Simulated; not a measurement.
**BiS2: from the listed structure to its properties**

This session takes BiS2 and sets out to find the equilibrium cell and see whether it has a gap, which orbitals make up the states near it and how charge is shared.

Method: DFT LDA, scalar-relativistic, plane waves, PAW.

### Step 1. The system as given

Symmetry: C2/m, No. 12, monoclinic system. The conventional cell has a = 15.871 Å, b = 4.044 Å, c = 11.655 Å, α = 90.00°, β = 127.11°, γ = 90.00°. Around Bi (site symmetry m) lie 5 S at 2.61 to 2.91 Å. Bi (site symmetry m) is surrounded by 5 S at 2.61 to 2.86 Å. Around S (site symmetry m) lie 3 Bi at 2.61 to 2.79 Å. S (site symmetry m) is surrounded by 3 Bi at 2.61 to 2.83 Å. Around S (site symmetry m) lie 1 S at 2.05 Å and 2 Bi at 2.86 Å. S (site symmetry m) is surrounded by 1 S at 2.07 Å and 2 Bi at 2.91 Å.

Structure file:

```
CELL_PARAMETERS angstrom
7.93550 -2.02205 0.00000
7.93550 2.02205 0.00000
-7.03256 0.00000 9.29370
ATOMIC_POSITIONS crystal
Bi 0.70023 0.70023 0.59886
Bi 0.60860 0.60860 0.89382
Bi 0.39140 0.39140 0.10618
Bi 0.29977 0.29977 0.40114
S 0.65796 0.65796 0.34453
S 0.21117 0.21117 0.84985
S 0.07769 0.07769 0.03839
S 0.78883 0.78883 0.15015
S 0.96436 0.96436 0.55069
S 0.92231 0.92231 0.96161
S 0.34204 0.34204 0.65547
S 0.03564 0.03564 0.44931
```

Source of the structure: the Materials Project (structure only).

### Step 2. A first look at the start

File input.yaml:

```yaml
crystal:
  lattice:
    - [7.9355029432, -2.0220538047, 0.0]
    - [7.9355029432, 2.0220538047, 0.0]
    - [-7.032557463, 0.0, 9.2936995377]
  atoms:
    - { symbol: Bi, position: [0.70023098, 0.70023098, 0.598865] }
    - { symbol: Bi, position: [0.60860479, 0.60860479, 0.89381618] }
    - { symbol: Bi, position: [0.39139521, 0.39139521, 0.10618382] }
    - { symbol: Bi, position: [0.29976903, 0.29976903, 0.401135] }
    - { symbol: S, position: [0.65795539, 0.65795539, 0.3445309] }
    - { symbol: S, position: [0.21116786, 0.21116786, 0.8498508] }
    - { symbol: S, position: [0.07768705, 0.07768705, 0.03838744] }
    - { symbol: S, position: [0.78883214, 0.78883214, 0.1501492] }
    - { symbol: S, position: [0.96435807, 0.96435807, 0.55068574] }
    - { symbol: S, position: [0.92231295, 0.92231295, 0.96161256] }
    - { symbol: S, position: [0.34204461, 0.34204461, 0.6554691] }
    - { symbol: S, position: [0.03564193, 0.03564193, 0.44931426] }
basis:
  ecutwfc: 420
kpoints:
  mp_grid: { grid: [6, 6, 2] }
hamiltonian:
  xc: lda
scf:
  occupations: { method: gaussian, width: 0.1 }
output:
  forces: true
  stress: true
  eigenvalues: true
```

The run is started by

```console
$ dft run input.yaml --threads 8 --pin off --max-ram 22528MiB --backend cpu --events-out ev --progress --plain --runs-dir out
```

Log, shortened:

```text
[...]
SCF converged after 7 iterations
Free energy (F): -55303.116380 eV
[...]
E sigma→0 (E₀):  -55303.116380 eV
Fermi energy:    7.766698 eV
[...]
--- Forces (eV/Å), atoms counted from 1 ---
  atom   1  Bi     0.05860486    -0.00000000    -0.03680711
  atom   2  Bi     0.03566031    -0.00000000     0.04589915
  atom   3  Bi    -0.03566031     0.00000000    -0.04589915
  atom   4  Bi    -0.05860486     0.00000000     0.03680711
  atom   5  S      0.00869345    -0.00000000     0.03254570
  atom   6  S     -0.02829235     0.00000000    -0.04027706
  atom   7  S      0.19826445    -0.00000000     0.05847180
  atom   8  S      0.02829235    -0.00000000     0.04027706
[...]
--- Stress (GPa, compression-positive) ---
       -3.030124       0.000000      -0.113263
        0.000000      -3.018355      -0.000000
       -0.113262      -0.000000      -3.069804
  P = ⅓ Tr σ = -3.0394 GPa (-30.394 kbar)
--- Band table (eV; the first three rows and the last of 26) ---
[...]
```

Wall time 3.8 s (8 threads of Intel Xeon Platinum 8488C (Sapphire Rapids), shared host); peak memory 1.3 GiB.

The probe gives pressure -3.0 GPa, largest force 0.21 eV/Å, gap on this mesh 1.10 eV. By this gap the next run takes a mesh of 8×8×4 and a smearing of 0.02 eV.

### Step 3. The relaxation

Changes to input.yaml since step 2:

```diff
@@ -21,3 +21,3 @@
 kpoints:
-  mp_grid: { grid: [6, 6, 2] }
+  mp_grid: { grid: [8, 8, 4] }
 hamiltonian:
@@ -25,3 +25,3 @@
 scf:
-  occupations: { method: gaussian, width: 0.1 }
+  occupations: { method: gaussian, width: 0.02 }
 output:
@@ -30 +30,10 @@
   eigenvalues: true
+  write_density: true
+  write_potential: true
+  elf: true
+  volumetric_format: npy
+relax:
+  adjacent_minimum: "off"
+  f_tol: 0.005
+  max_steps: 80
+  cell: { stress_tol: 0.05 }
```

The run is started by

```console
$ dft run input.yaml --threads 8 --pin off --max-ram 22528MiB --backend cpu --events-out ev --progress --plain --runs-dir out
```

Log:

```text
Warning: RAYON_NUM_THREADS=8 ignored (pool sized by the plan → 8); use --threads N
basis.fft_grid_basis auto: the FFT boxes are laid along the combinations [[1, -1, 0], [0, 1, 0], [1, 0, 1]] of the cell's own vectors, 4.044, 8.189 and 9.554 Å long. The dense box has 30×60×64 points. Along the cell's own vectors, as sized, it would have 60×60×80, 2.50 times as many. Of the 4 symmetry operations that the crystal satisfies within crystal.symmetry.tolerance (time reversal apart; of a slab, those that keep its plane) the dense box along the cell's own vectors carries 4, and the one as laid loses 2 of those. basis.fft_grid_basis: typed keeps the cell's own vectors: state it where this run's energies or levels are differenced outside the engine with another run's, or held beside a run that keeps those vectors. Those combinations have planes normal to reciprocal vector 3, as the cell's own vectors have. Each planar average written beside output.write_density, output.write_potential has a row for each plane of the box: 64. The volumetric files lie along those combinations, not along the cell's own vectors: a cube or XSF file states them, and fields.json those of NumPy files.
Engine: dft, x86_64-unknown-linux-gnu
Pseudopotentials: kind: paw
Pseudopotential: Bi, paw, valence charge 15, recommended cutoff 420 eV (normal), Bi.paw
Pseudopotential: S, paw, valence charge 6, recommended cutoff 420 eV (normal), S.paw
Functional definition: SPW92
  exchange = slater_x
  correlation = pw_c
Crystal: 12 atoms, lattice volume = 298.254 Å³
Basis set: ecut = 420 eV, 5839 PW (Γ), FFT grids on a1−a2, a2, a1+a3
Bands: 66, of which v1, the nominal top of the filled ones, is band 54 counted from 1 (53 counted from 0)
Symmetry: 4 space group operations
Space group: C2/m (ITA 12), of the structure as read, at distance tolerance 6.7e-5 Å
k-points: 78 of 256
Non-local potential: Bi, projectors of the file, l = 0: 2, l = 1: 2, l = 2: 2, l = 3: 2
Non-local potential: S, projectors of the file, l = 0: 2, l = 1: 2, l = 2: 2
PAW form: soft (Blöchl's): semilocal exchange-correlation on the pseudo side does not see the compensation charge
PAW frozen core: Bi, regenerated for the run's functional, and the local potential with it (the file was generated under x = pbe(κ = 0.804, μ = 0.2195149727645171), c = pbe(β = 0.06672455060314922))
PAW frozen core: S, regenerated for the run's functional, and the local potential with it (the file was generated under x = pbe(κ = 0.804, μ = 0.2195149727645171), c = pbe(β = 0.06672455060314922))
PAW one-centre angular grid: Bi, 590 points (default); XC on 64 Gauss nodes
PAW one-centre angular grid: S, 110 points (default); XC on 64 Gauss nodes
Initial density: superposition of atomic densities (neutral atoms: chi_scale 0, normalization atom), corrected by the library's trained network
Initial wavefunctions: pseudopotential atomic-orbital guess
Functional: x = slater, c = lda
SCF iter   1: F=—  HF=-55303.177595 eV  |F-HF|=—  |Δ(HF+E_count)|=         —  Δρ=6.59e-3  dr2=2.16e-1  ethr=1.77e-3  ⟨swp⟩=6.2  Hψ=21071  notcnv=0  defer=8
preconditioner: auto → Resta (q_TF=auto, 2.303 Å⁻¹)  ε∞=5.2  [insulator: Δε(μ)=0.870 eV  Ē_g=8.601 eV  σ=0.020 eV  W_gap=1.00  n_scr=66 (ndim 8)  ℏωp=17.7 eV  f_vac=0.006  D(μ)=0.00/eV (n_scr^D=0)  ε∞_Penn≈5.2]
SCF iter   2: F=—  HF=-55303.137142 eV  |F-HF|=—  |Δ(HF+E_count)|=   4.05e-2  Δρ=3.69e-3  dr2=6.69e-2  ethr=2.00e-4  ⟨swp⟩=1.6  Hψ=6030  notcnv=0  defer=219
SCF iter   3: F=—  HF=-55303.119645 eV  |F-HF|=—  |Δ(HF+E_count)|=   1.75e-2  Δρ=5.02e-4  dr2=1.04e-3  ethr=6.19e-5  ⟨swp⟩=2.4  Hψ=6986  notcnv=0  defer=435
SCF iter   4: F=—  HF=-55303.119417 eV  |F-HF|=—  |Δ(HF+E_count)|=   2.27e-4  Δρ=1.47e-4  dr2=5.65e-5  ethr=9.63e-7  ⟨swp⟩=2.0  Hψ=8908  notcnv=0  defer=435
SCF iter   5: F=—  HF=-55303.119699 eV  |F-HF|=—  |Δ(HF+E_count)|=   2.82e-4  Δρ=3.95e-5  dr2=6.23e-6  ethr=5.23e-8  ⟨swp⟩=2.0  Hψ=8457  notcnv=0  defer=435
SCF iter   6: F=—  HF=-55303.119699 eV  |F-HF|=—  |Δ(HF+E_count)|=   2.07e-7  Δρ=7.73e-6  dr2=3.43e-7  ethr=5.76e-9  ⟨swp⟩=2.4  Hψ=8336  notcnv=0  defer=435
SCF iter   7: F=-55303.119699 eV  HF=-55303.119699 eV  |F-HF|=4.47e-9  |Δ(HF+E_count)|=   2.62e-8  Δρ=1.97e-6  dr2=1.79e-8  ethr=9.26e-11  ⟨swp⟩=14.7  Hψ=41902  notcnv=0
SCF 1 converged in 7 iterations: F = -55303.119699 eV  dr2 = 1.79e-8
relax step   1: F+E_penalty+E_count = -55303.11969945 eV  Δ(F+E_penalty+E_count) = +0.000e0 eV  max|allowed force component| = 1.958e-1 eV/Å  Δτ_max = 0.0000 Å  P = -3.041 GPa  Ω = 298.254 Å³  (7 SCF iters, dr2 threshold 1.00e-7 eV, accepted)
[... from here on, the SCF cycles and remarks between the steps are left out ...]
relax step   2: F+E_penalty+E_count = -55303.22425913 eV  Δ(F+E_penalty+E_count) = -1.046e-1 eV  max|allowed force component| = 4.371e-1 eV/Å  Δτ_max = 0.0901 Å  P = +3.825 GPa  Ω = 262.094 Å³  energy of the carried Pulay correction = +4.841e-3 eV  (6 SCF iters, dr2 threshold 1.20e-6 eV, accepted)
relax step   3: F+E_penalty+E_count = -55303.39292045 eV  Δ(F+E_penalty+E_count) = -1.687e-1 eV  max|allowed force component| = 1.597e-1 eV/Å  Δτ_max = 0.0514 Å  P = -0.183 GPa  Ω = 275.938 Å³  energy of the carried Pulay correction = +2.916e-3 eV  (6 SCF iters, dr2 threshold 1.20e-6 eV, accepted)
relax step   4: F+E_penalty+E_count = -55303.42651337 eV  Δ(F+E_penalty+E_count) = -3.359e-2 eV  max|allowed force component| = 3.322e-1 eV/Å  Δτ_max = 0.2000 Å  P = -0.126 GPa  Ω = 267.470 Å³  energy of the carried Pulay correction = +4.082e-3 eV  (6 SCF iters, dr2 threshold 1.20e-6 eV, accepted)
relax step   5: F+E_penalty+E_count = -55303.44007536 eV  Δ(F+E_penalty+E_count) = -1.356e-2 eV  max|allowed force component| = 1.364e-1 eV/Å  Δτ_max = 0.0679 Å  P = +0.128 GPa  Ω = 267.885 Å³  energy of the carried Pulay correction = +4.024e-3 eV  (6 SCF iters, dr2 threshold 1.20e-6 eV, accepted)
relax step   6: F+E_penalty+E_count = -55303.44563009 eV  Δ(F+E_penalty+E_count) = -5.555e-3 eV  max|allowed force component| = 1.972e-1 eV/Å  Δτ_max = 0.0341 Å  P = +0.088 GPa  Ω = 268.665 Å³  energy of the carried Pulay correction = +3.915e-3 eV  (6 SCF iters, dr2 threshold 1.16e-6 eV, accepted)
relax step   7: F+E_penalty+E_count = -55303.44826125 eV  Δ(F+E_penalty+E_count) = -2.631e-3 eV  max|allowed force component| = 2.625e-2 eV/Å  Δτ_max = 0.0115 Å  P = -0.011 GPa  Ω = 268.792 Å³  energy of the carried Pulay correction = +3.898e-3 eV  (6 SCF iters, dr2 threshold 1.20e-6 eV, accepted)
relax step   8: F+E_penalty+E_count = -55303.44848339 eV  Δ(F+E_penalty+E_count) = -2.221e-4 eV  max|allowed force component| = 3.406e-3 eV/Å  Δτ_max = 0.0044 Å  P = -0.001 GPa  Ω = 268.800 Å³  energy of the carried Pulay correction = +3.897e-3 eV  (6 SCF iters, dr2 threshold 4.31e-8 eV, accepted)
relax step   9: F+E_penalty+E_count = -55303.44494325 eV  Δ(F+E_penalty+E_count) = +3.540e-3 eV  max|allowed force component| = 3.170e-3 eV/Å  Δτ_max = 0.0000 Å  P = -0.002 GPa  Ω = 268.800 Å³  stress off target by 1.44e-2 GPa  SCF on the basis re-selected at this cell (its energy is not comparable with the rows above)  (6 SCF iters)
basis re-selected at this cell: Δ(F+E_penalty+E_count) = +3.540e-3 eV, ΔP = -0.002 GPa vs the last step (what re-selecting the basis moved, of the pressure what is left beyond the Pulay correction that the steps carried, after the strain that the cell walked since its last selection, with what the two solves' SCF thresholds leave and, on support functions, any second-order correction that the steps lacked; it is no measure of the basis error at this ecutwfc). The dense FFT grid was sized anew with the basis: this SCF ran on 27×54×60 points, the steps before it on 30×60×64, so part of this shift can come from that change (see relax.cell in the input reference). This SCF's stress stands 1.44e-2 GPa from its target on what of the cell is left free (relax.cell.stress_tol is 5.00e-2 GPa) and its largest allowed force component is 3.17e-3 eV/Å (relax.f_tol is 5.00e-3 eV/Å): within both
SCF converged after 6 iterations
Free energy (F): -55303.444943 eV
Harris-Foulkes:  -55303.444943 eV  (|F-HF|=7.28e-12)
Internal energy: -55303.444943 eV  (E = F + TS)
E sigma→0 (E₀):  -55303.444943 eV
Fermi energy:    9.200827 eV
--- Per-component energies (eV) ---
  E_band       = -380.506641
  E_kinetic    = 2067.318307
  E_local      = -7028.355884  (includes V_loc(G=0)·N_el)
  E_nonlocal   = 2503.078306
  E_hartree    = 2281.966468
  E_xc         = -1376.688783
  E_vxc        = -1285.863609  (∫ρ·V_xc dr)
  E_paw        = -45960.693572  (= ΣΔE_a)
  E_vpaw       = -1200.614597  (= ΣTr[D̂ρ^β])
  E_aug_tail   = -0.002081  (compensation charges beyond the density's cutoff)
  E_ewald      = -7791.273744
  E_core_change = 1.206041  (= ΣΔE_core)
  E_smearing   = -0.000000  (= −TS)
  E_closure    = 0.000000  (closes the sum)
  Σ components = -55303.444943   (vs F -55303.444943, Δ=0.00e0)
--- Forces (eV/Å), atoms counted from 1 ---
  atom   1  Bi     0.00297911    -0.00000000     0.00316987
  atom   2  Bi     0.00033605    -0.00000000     0.00305049
  atom   3  Bi    -0.00033605     0.00000000    -0.00305049
  atom   4  Bi    -0.00297911     0.00000000    -0.00316987
  atom   5  S     -0.00128411    -0.00000000    -0.00016466
  atom   6  S      0.00017335     0.00000000    -0.00041820
  atom   7  S      0.00257588    -0.00000000    -0.00011875
  atom   8  S     -0.00017335    -0.00000000     0.00041820
  atom   9  S      0.00287376     0.00000000     0.00103338
  atom  10  S     -0.00257588     0.00000000     0.00011875
  atom  11  S      0.00128411     0.00000000     0.00016466
  atom  12  S     -0.00287376    -0.00000000    -0.00103338
  max |Σ_I F_I| component: 4.34e-19 eV/Å
--- Stress (GPa, compression-positive) ---
       -0.007951      -0.000000       0.010906
       -0.000000      -0.003647      -0.000000
        0.010906      -0.000000       0.004131
  P = ⅓ Tr σ = -0.0025 GPa (-0.025 kbar)
--- Band table (eV; the first three rows and the last of 78) ---
  k-point 0: bands = ["-14.1347", "-14.1283", "-14.1087", "-14.1086", "-14.1065", "-14.0992", "-14.0931", "-14.0830", "-14.0821", "-14.0798", "-14.0768", "-14.0724", "-14.0680", "-14.0673", "-14.0623", "-14.0618", "-14.0519", "-14.0419", "-14.0407", "-14.0291", "-6.7515", "-6.1971", "-4.9144", "-4.7944", "-4.0262", "-3.8531", "-3.1540", "-2.9337", "-1.0827", "-0.7003", "-0.2233", "0.4395", "3.0418", "3.8845", "4.1216", "4.1983", "4.9284", "5.2177", "5.3584", "5.4567", "5.6916", "5.7795", "5.9661", "6.3266", "6.4312", "6.9243", "7.0501", "7.3744", "7.7043", "7.7890", "7.8329", "8.2527", "8.5202", "8.6698", "9.9045", "10.0168", "10.4718", "10.7631", "11.1344", "11.3049", "11.3941", "11.6100", "11.8567", "11.9797", "12.0024", "12.0601"]
[... 3 lines left out ...]
--- Relaxed structure (8 steps of the walk, 8 accepted, 1 SCFs on fresh bases) ---
  F+E_penalty+E_count = -55303.44494325 eV   max|allowed force component| = 3.170e-3 eV/Å   (the final SCF, on the basis selected at the relaxed cell)
  cell:  # Å, volume = 268.7997 Å³
    - [7.831521850583342, -1.9787721365844055, 0.050315328536129425]
    - [7.831521850583342, 1.9787721365844055, 0.05031532853612941]
    - [-6.88148089444111, -6.088354076646058e-17, 8.628539028701157]
  atoms:
    - { symbol: Bi, position: [0.7091558980468171, 0.7091558980468171, 0.6172279240230762] }
    - { symbol: Bi, position: [0.5985901883923646, 0.5985901883923646, 0.8684417792567998] }
    - { symbol: Bi, position: [0.4014098116076354, 0.4014098116076354, 0.13155822074319995] }
    - { symbol: Bi, position: [0.2908441019531829, 0.2908441019531829, 0.38277207597692375] }
    - { symbol: S, position: [0.6523389295538147, 0.6523389295538147, 0.33539270553860295] }
    - { symbol: S, position: [0.21560851424873795, 0.21560851424873795, 0.8475016852521974] }
    - { symbol: S, position: [0.07641600853827399, 0.07641600853827399, 0.030088711092060558] }
    - { symbol: S, position: [0.784391485751262, 0.784391485751262, 0.15249831474780254] }
    - { symbol: S, position: [0.963421746451925, 0.963421746451925, 0.5526615969449287] }
    - { symbol: S, position: [0.9235839914617259, 0.9235839914617259, 0.9699112889079392] }
    - { symbol: S, position: [0.34766107044618516, 0.3476610704461851, 0.6646072944613968] }
    - { symbol: S, position: [0.036578253548074896, 0.036578253548074896, 0.4473384030550712] }
```

Wall time 99 s (8 threads of Intel Xeon Platinum 8488C (Sapphire Rapids), shared host); peak memory 1.9 GiB.

Step by step:

| step | E - E(step 1) (eV/cell) | largest force component (eV/Å) | pressure (GPa) | volume (Å³) |
| --- | --- | --- | --- | --- |
| 1 | 0.0000 | 0.1958 | -3.04 | 298.25 |
| 2 | -0.1046 | 0.4371 | 3.83 | 262.09 |
| 3 | -0.2732 | 0.1597 | -0.18 | 275.94 |
| 4 | -0.3068 | 0.3322 | -0.13 | 267.47 |
| 5 | -0.3204 | 0.1364 | 0.13 | 267.89 |
| 6 | -0.3259 | 0.1972 | 0.09 | 268.67 |
| 7 | -0.3286 | 0.0262 | -0.01 | 268.79 |
| 8 | -0.3288 | 0.0034 | 0.00 | 268.80 |
| 9 | -0.3252 | 0.0032 | 0.00 | 268.80 |

Step 1 is the start. Step 9 repeats the geometry before it on a plane-wave basis chosen anew for that cell, so its energy need not be comparable with the rows above.

Lengths and angles in the start's conventional setting:

|  | before | after | change |
| --- | --- | --- | --- |
| a (Å) | 15.871 | 15.663 | -1.3 % |
| b (Å) | 4.044 | 3.958 | -2.1 % |
| c (Å) | 11.655 | 11.037 | -5.3 % |
| β (°) | 127.11 | 128.21 | +0.9 % |
| volume (Å³/atom) | 24.85 | 22.40 | -9.9 % |
| shortest distance (Å) | 2.054 | 2.051 | -0.2 % |
| space group (0.01 Å) | C2/m | C2/m | same |

The run keeps the 4 symmetry operations of the start, so it could not have lowered the symmetry.

The maps below are laid out on this run's own conventional cell (a, b, c = 15.663, 3.958, 11.037 Å).

Density in a lattice plane of the grid's cell (edges 15.66 and 11.04 Å, at 0.000 of the third edge), which holds Bi and S.

Ten even steps from ' ' (0.02 e/Å³) to '@' (7.39 e/Å³):
```
            ..              ::**..        ....  
        ..  ..            ::@@**                
        ....              ::::                  
                ......              ..          
..            ..  ..            ..@@**          
..            ....              ****            
......                                      ....
..            ****              ....            
..          **@@..            ..  ..            
            ..              ......              
                    ::::              ....      
                  **@@::            ..  ..      
    ....        ..**::              ..          
......                                      ....
```
Columns run along the first of these edges and rows up along the second, over one cell in 24 and 14 even steps from the bottom left corner. Atoms in the plane (fractional): Bi at (0.71, 0.62), Bi at (0.60, 0.87), Bi at (0.40, 0.13), Bi at (0.29, 0.38), S at (0.65, 0.34), S at (0.22, 0.85), S at (0.08, 0.03), S at (0.78, 0.15), S at (0.96, 0.55), S at (0.92, 0.97), S at (0.35, 0.66), S at (0.04, 0.45).

ELF in the same plane.

Ten even steps from ' ' (0.01) to '@' (0.92):
```
**@@##  --%%%%@@--        ::==::==..    ==%%++##
--::  --@@  **##    ....::==::::--      ##@@##..
      ##%%@@%%  ::%%@@==--++++--    ......      
--==..==##==  ++%%**@@::--==::  ::++++==..      
@@%%..      ==%%  %%**        --++  ::--      %%
++****##::..**%%@@==        ..==::..--    ..##..
%%++%%%%    --------..      ..--------    %%%%++
++..##..    --..::==..        ==@@%%**..::##****
@@%%      --::  ++--        **%%  %%==      ..%%
--      ..==++++::  ::==--::@@**%%++  ==##==..==
        ......    --++++--==@@%%::  %%@@%%##    
--..##@@##      --::::==::....    ##**  @@--  ::
**##++%%==    ..==::==::        --@@%%%%--  ##@@
%%--==##    --==--::..      ..::--==--    ##==--
```
Columns run along the first of these edges and rows up along the second, over one cell in 24 and 14 even steps from the bottom left corner. Atoms in the plane (fractional): Bi at (0.71, 0.62), Bi at (0.60, 0.87), Bi at (0.40, 0.13), Bi at (0.29, 0.38), S at (0.65, 0.34), S at (0.22, 0.85), S at (0.08, 0.03), S at (0.78, 0.15), S at (0.96, 0.55), S at (0.92, 0.97), S at (0.35, 0.66), S at (0.04, 0.45).

Both are smooth fields of the valence electrons: close to the nuclei they are not physical.

The highest ELF values outside the cores: 0.93 in the shell around S, 0.8 Å from S; 0.92 beside S, off the lines to its neighbours, 0.8 Å from S; 0.81 on the S–S line, 1.0 Å from S.

(Part 1 of 3 ends here.)
